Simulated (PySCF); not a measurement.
# n-propyl bromide (C3H7Br): NMR shifts, electronic excitations and K edges in gas and solvents, part 1 of 2

Aim: compute the NMR shifts, electronic excitations and K edges of n-propyl bromide (C3H7Br) (`CCCBr`), and see what a dielectric continuum does where one was used.

The runs use PySCF 2.14.0, with density-fitted response routines of our own; the level of theory stands in each step. All values are computed, except where a source is named. Atoms are numbered from 0 throughout.

**The experiment to reproduce.**

From Pretsch, Buehlmann, Badertscher, Structure Determination of Organic Compounds, 4th ed. (2009), for a solution: 13C shift of C2 against TMS 35.6 ppm; 13C shift of C1 against TMS 26.4 ppm; 13C shift of C0 against TMS 13 ppm; 1H shift of H9, H10 against TMS 3.35 ppm; 1H shift of H7, H8 against TMS 1.89 ppm; 1H shift of H4, H5, H6 against TMS 1.06 ppm.

NIST CCCBDB Release 22 (SRD 101), experimental dipoles reports, for the gas: dipole moment 2.18 D.

NIST CCCBDB Release 22 (SRD 101), experimental polarizabilities reports, for the gas: polarisability 9.07 Å³.

How close the calculation comes is told below.

## Step 1: The starting structure

11 atoms, charge 0, multiplicity 1; geometry from: GFN2-xTB. The atoms were then displaced at random by about 0.01 Å, so the start is not that level's minimum.

Bonds of the start (Å): C0–C1 1.50, C1–C2 1.51, C2–Br3 2.00, C0–H4 1.07, C0–H5 1.12, C0–H6 1.09, C1–H7 1.09, C1–H8 1.07, C2–H9 1.09, C2–H10 1.08.

## Step 2: Optimising the geometry at PBE0-D3(BJ)/def2-SVP

What the job is given:

```
{"job": {"xc": "PBE0", "basis": "def2-SVP", "d3": "d3bj", "grid": 1, "shake": 0.01, "kind": "geom"}, "charge": 0, "multiplicity": 1}
C     -0.947990     0.586700     0.313960
C     -0.300440    -0.595210    -0.339390
C      1.002390    -0.232660    -1.007160
Br     2.397820     0.322880     0.311450
H     -0.337610     1.024430     1.078080
H     -1.167620     1.391120    -0.432410
H     -1.903910     0.317430     0.759750
H     -0.110290    -1.361780     0.407370
H     -0.949130    -1.002560    -1.090420
H      1.452230    -1.083020    -1.514510
H      0.902670     0.606830    -1.674340
```

On the command line:

```bash
$ OMP_NUM_THREADS=1 python probes_run.py task.json out
```

This one command runs all jobs of the session in turn.

The log of the run:

```text
step   0  E = -2691.85596070  max force = 0.019791
step   1  E = -2691.85914783  max force = 0.003605
step   2  E = -2691.85931992  max force = 0.001154
step   3  E = -2691.85934160  max force = 0.000380
step   4  E = -2691.85935467  max force = 0.000447
optimisation converged
```

It took 19 s on 1 thread of Intel Xeon Platinum 8375C at 2.90GHz, shared host; peak memory 0.46 GiB.

Relaxation path:

```
step  energy from step 0 (eV)  largest force component (eV/Å)
   0                   0.0000                          1.0177
   1                  -0.0867                          0.1854
   2                  -0.0914                          0.0593
   3                  -0.0920                          0.0195
   4                  -0.0924                          0.0230
```

Close pairs (by a distance rule), those that changed most:

```
  bond  before (Å)  after (Å)  change (Å)
C2–Br3       1.999      1.951      -0.048
 C1–H8       1.073      1.105      +0.032
 C0–H4       1.071      1.100      +0.029
C2–H10       1.077      1.099      +0.022
 C0–C1       1.498      1.519      +0.021
 C0–H5       1.119      1.102      -0.017
 C1–H7       1.087      1.102      +0.016
 C0–H6       1.089      1.100      +0.011
```

The next job starts from the end point, and lists it.

```
                         at the end point                 value
  point group (found at 0.08 Å tolerance)                    C1
rotational constants (GHz, main isotopes)  11.066, 2.281, 2.023
                        dipole moment (D)                  2.00
```

## Step 3: NMR shieldings: PBE0/pcSseg-1 in chloroform

What the job is given:

```
{"job": {"kind": "nmr", "xc": "PBE0", "basis": "pcSseg-1", "solvent": "chloroform", "pop": true}, "charge": 0, "multiplicity": 1}
C     -1.679879     0.492138    -0.056014
C     -0.955525    -0.679909    -0.694792
C      0.325748    -0.317903    -1.414459
Br     1.688085     0.402820    -0.218245
H     -1.058625     0.964640     0.719064
H     -1.927952     1.264010    -0.802204
H     -2.619440     0.165445     0.413581
H     -0.738377    -1.454111     0.059452
H     -1.608410    -1.159613    -1.446132
H      0.790584    -1.193637    -1.884636
H      0.165218     0.453340    -2.180260
```

With the program's defaults for keys left out, this is: GIAO PBE0/pcSseg-1 NMR shielding, non-relativistic, IEF-PCM chloroform.

The log of the run:

```text
coarse grid: 40176 points
cycle   1  E = -2691.9339843440  dE = -1.070e+00  |g| = 7.133e-01  |ddm| = 2.776e+00
cycle   2  E = -2691.9376061118  dE = -3.622e-03  |g| = 4.100e-01  |ddm| = 4.367e-01
cycle   3  E = -2691.9572885601  dE = -1.968e-02  |g| = 1.214e-01  |ddm| = 3.088e-01
cycle   4  E = -2691.9605858538  dE = -3.297e-03  |g| = 1.899e-02  |ddm| = 1.061e-01
cycle   5  E = -2691.9606584499  dE = -7.260e-05  |g| = 4.074e-03  |ddm| = 1.573e-02
cycle   6  E = -2691.9606623285  dE = -3.879e-06  |g| = 1.048e-03  |ddm| = 3.805e-03
final grid: 84304 points
cycle   7  E = -2691.9606330727  dE =  1.803e-07  |g| = 1.388e-03  |ddm| = 1.925e-03
cycle   8  E = -2691.9606326548  dE =  4.180e-07  |g| = 1.910e-03  |ddm| = 2.470e-03
cycle   9  E = -2691.9606335174  dE = -8.626e-07  |g| = 6.029e-05  |ddm| = 1.461e-03
cycle  10  E = -2691.9606335183  dE = -9.445e-10  |g| = 5.691e-06  |ddm| = 5.003e-05
converged SCF energy = -2691.9606335183

GIAO shielding tensors (ppm)
atom      isotropic    diamagn.    paramagn.     s11        s22        s33       span
  0 C      171.505     247.004     -75.499    158.458    170.557    185.501     27.043
  1 C      155.868     245.942     -90.074    146.844    150.077    170.683     23.839
  2 C      136.401     245.896    -109.494    100.617    144.883    163.705     63.088
  3 Br    2434.147    3123.889    -689.742   1972.722   2296.104   3033.616   1060.894
  4 H       29.753      29.741       0.012     24.141     31.402     33.716      9.575
  5 H       30.577      28.812       1.765     26.549     28.002     37.181     10.631
  6 H       30.133      28.071       2.062     25.535     27.123     37.742     12.207
  7 H       29.720      29.826      -0.106     25.088     28.689     35.382     10.293
  8 H       29.442      28.238       1.204     23.929     27.642     36.754     12.825
  9 H       27.448      28.518      -1.070     20.040     27.024     35.281     15.241
 10 H       27.895      28.844      -0.949     21.327     26.878     35.481     14.154
```

Run time: 9.6 s. Hardware: 1 thread of Intel Xeon Platinum 8375C at 2.90GHz, shared host; peak memory 0.74 GiB.

The references, computed at this level on geometries of the same kind, shield at (ppm): 1H TMS 31.25, 13C TMS 185.2. Their shielding less the atom's gives the shift. The references are single molecules in the same continuum. Atoms listed in one row are averaged.

```
     atoms                          environment  σ (ppm)  δ (ppm)  measured
        C2                 sp3 CH2 bonded to Br    136.4     48.8      35.6
        C1                              sp3 CH2    155.9     29.3      26.4
        C0                        methyl carbon    171.5     13.7      13.0
   H9, H10  hydrogen on an sp3 CH2 bonded to Br    27.67     3.58      3.35
    H7, H8               hydrogen on an sp3 CH2    29.58     1.67      1.89
H4, H5, H6          hydrogen on a methyl carbon    30.15     1.09      1.06
       Br3                  bromine bonded to C     2434        –         –
```

Measured data from: solution, not stated per compound (mostly CDCl3 or CCl4); Pretsch, Buehlmann, Badertscher, Structure Determination of Organic Compounds, 4th ed. (2009), against TMS.

The run also stored atomic charges by several schemes (e):

```
atoms  Mulliken    IAO  Hirshfeld  ESP fit
   C0     -0.30  -0.42      -0.12    -0.41
   C1     -0.27  -0.25      -0.07     0.33
   C2     -0.20  -0.28      -0.04    -0.52
  Br3     -0.23  -0.11      -0.08    -0.15
```

Mayer bond orders: C0–C1 1.05, C1–C2 1.03, C2–Br3 0.96.

## Step 4: NMR shieldings: WP04/pcSseg-1 in chloroform

The job, as its differences from that of step 3:

```diff
@@ -1,2 +1,2 @@
-{"job": {"kind": "nmr", "xc": "PBE0", "basis": "pcSseg-1", "solvent": "chloroform", "pop": true}, "charge": 0, "multiplicity": 1}
+{"job": {"kind": "nmr", "xc": "WP04", "basis": "pcSseg-1", "solvent": "chloroform", "pop": false}, "charge": 0, "multiplicity": 1}
 C     -1.679879     0.492138    -0.056014
```

Level: GIAO WP04/pcSseg-1 NMR shielding, non-relativistic, IEF-PCM chloroform.

The log of the run:

```text
coarse grid: 40176 points
cycle   1  E = -2708.2954248248  dE = -1.097e+00  |g| = 5.889e-01  |ddm| = 2.833e+00
cycle   2  E = -2708.2728628932  dE =  2.256e-02  |g| = 5.573e-01  |ddm| = 8.955e-01
cycle   3  E = -2708.3505798611  dE = -7.772e-02  |g| = 1.171e-01  |ddm| = 5.213e-01
cycle   4  E = -2708.3537042886  dE = -3.124e-03  |g| = 4.802e-02  |ddm| = 1.356e-01
cycle   5  E = -2708.3541568869  dE = -4.526e-04  |g| = 7.130e-03  |ddm| = 4.730e-02
cycle   6  E = -2708.3541672195  dE = -1.033e-05  |g| = 2.848e-03  |ddm| = 7.596e-03
cycle   7  E = -2708.3541689613  dE = -1.742e-06  |g| = 3.671e-04  |ddm| = 2.040e-03
final grid: 84304 points
cycle   8  E = -2708.3541068077  dE = -4.096e-08  |g| = 4.472e-04  |ddm| = 1.923e-03
cycle   9  E = -2708.3541067419  dE =  6.583e-08  |g| = 6.717e-04  |ddm| = 8.519e-04
cycle  10  E = -2708.3541068587  dE = -1.168e-07  |g| = 6.463e-05  |ddm| = 5.256e-04
cycle  11  E = -2708.3541068594  dE = -6.539e-10  |g| = 1.044e-05  |ddm| = 4.927e-05
converged SCF energy = -2708.3541068594

GIAO shielding tensors (ppm)
atom      isotropic    diamagn.    paramagn.     s11        s22        s33       span
  0 C      157.472     247.841     -90.369    145.768    155.388    171.259     25.491
  1 C      141.616     247.504    -105.888    133.232    135.364    156.252     23.020
  2 C      120.554     247.517    -126.964     82.747    127.609    151.306     68.559
  3 Br    2299.185    3131.189    -832.004   1793.420   2062.110   3042.026   1248.605
  4 H       30.093      31.313      -1.219     24.902     31.777     33.601      8.700
  5 H       30.795      29.293       1.502     27.086     28.526     36.773      9.687
  6 H       30.472      28.229       2.243     26.343     27.643     37.431     11.088
  7 H       30.022      31.084      -1.062     25.762     29.138     35.164      9.402
  8 H       29.813      28.054       1.759     24.785     28.121     36.532     11.746
  9 H       27.898      28.767      -0.868     21.013     27.389     35.294     14.281
 10 H       28.259      29.357      -1.098     22.149     27.231     35.397     13.248
```

Run time: 8.4 s. Hardware: 1 thread of Intel Xeon Platinum 8375C at 2.90GHz, shared host; peak memory 0.74 GiB.

This run: σ C2 120.6, C1 141.6, C0 157.5, Br3 2299, H9 28.08, H7 29.92 ppm (means over like atoms).

## Step 5: Shielding tensors: wB97X-D/pcSseg-1 in chloroform

The job, as its differences from that of step 4:

```diff
@@ -1,2 +1,2 @@
-{"job": {"kind": "nmr", "xc": "WP04", "basis": "pcSseg-1", "solvent": "chloroform", "pop": false}, "charge": 0, "multiplicity": 1}
+{"job": {"kind": "nmr", "xc": "wB97X-D", "basis": "pcSseg-1", "solvent": "chloroform", "pop": false}, "charge": 0, "multiplicity": 1}
 C     -1.679879     0.492138    -0.056014
```

Level: GIAO wB97X-D/pcSseg-1 NMR shielding, non-relativistic, IEF-PCM chloroform.

The log of the run:

```text
coarse grid: 40176 points
cycle   1  E = -2692.4117702907  dE = -9.636e-01  |g| = 6.855e-01  |ddm| = 2.735e+00
cycle   2  E = -2692.4264563843  dE = -1.469e-02  |g| = 3.084e-01  |ddm| = 3.661e-01
cycle   3  E = -2692.4355456317  dE = -9.089e-03  |g| = 7.045e-02  |ddm| = 1.717e-01
cycle   4  E = -2692.4365369243  dE = -9.913e-04  |g| = 1.480e-02  |ddm| = 5.415e-02
cycle   5  E = -2692.4365853102  dE = -4.839e-05  |g| = 3.793e-03  |ddm| = 1.315e-02
cycle   6  E = -2692.4365890307  dE = -3.720e-06  |g| = 1.045e-03  |ddm| = 6.686e-03
final grid: 84304 points
cycle   7  E = -2692.4362756279  dE = -1.598e-06  |g| = 1.270e-03  |ddm| = 3.562e-03
cycle   8  E = -2692.4362757003  dE = -7.240e-08  |g| = 1.087e-03  |ddm| = 1.510e-03
cycle   9  E = -2692.4362757863  dE = -8.602e-08  |g| = 5.526e-05  |ddm| = 6.194e-04
cycle  10  E = -2692.4362757880  dE = -1.687e-09  |g| = 3.713e-05  |ddm| = 1.535e-04
cycle  11  E = -2692.4362757884  dE = -4.425e-10  |g| = 7.495e-06  |ddm| = 5.724e-05
converged SCF energy = -2692.4362757884

GIAO shielding tensors (ppm)
atom      isotropic    diamagn.    paramagn.     s11        s22        s33       span
  0 C      171.515     246.850     -75.335    158.894    170.629    185.022     26.128
  1 C      156.608     245.771     -89.163    147.456    150.940    171.429     23.972
  2 C      138.254     245.806    -107.552    103.756    146.783    164.223     60.467
  3 Br    2437.949    3124.181    -686.232   1979.955   2293.855   3040.036   1060.081
  4 H       29.892      29.977      -0.084     24.295     31.542     33.840      9.545
  5 H       30.663      28.910       1.753     26.627     28.123     37.241     10.614
  6 H       30.241      28.127       2.114     25.640     27.211     37.871     12.231
  7 H       29.875      30.007      -0.131     25.261     28.840     35.525     10.264
  8 H       29.626      28.298       1.328     24.138     27.812     36.928     12.790
  9 H       27.682      28.596      -0.914     20.308     27.213     35.524     15.216
 10 H       28.103      28.956      -0.853     21.589     27.067     35.652     14.063
```

It took 11 s on 1 thread of Intel Xeon Platinum 8375C at 2.90GHz, shared host; peak memory 0.75 GiB.

This run: σ C2 138.3, C1 156.6, C0 171.5, Br3 2438, H9 27.89, H7 29.75 ppm (means over like atoms).

(Continued in part 2 of 2.)
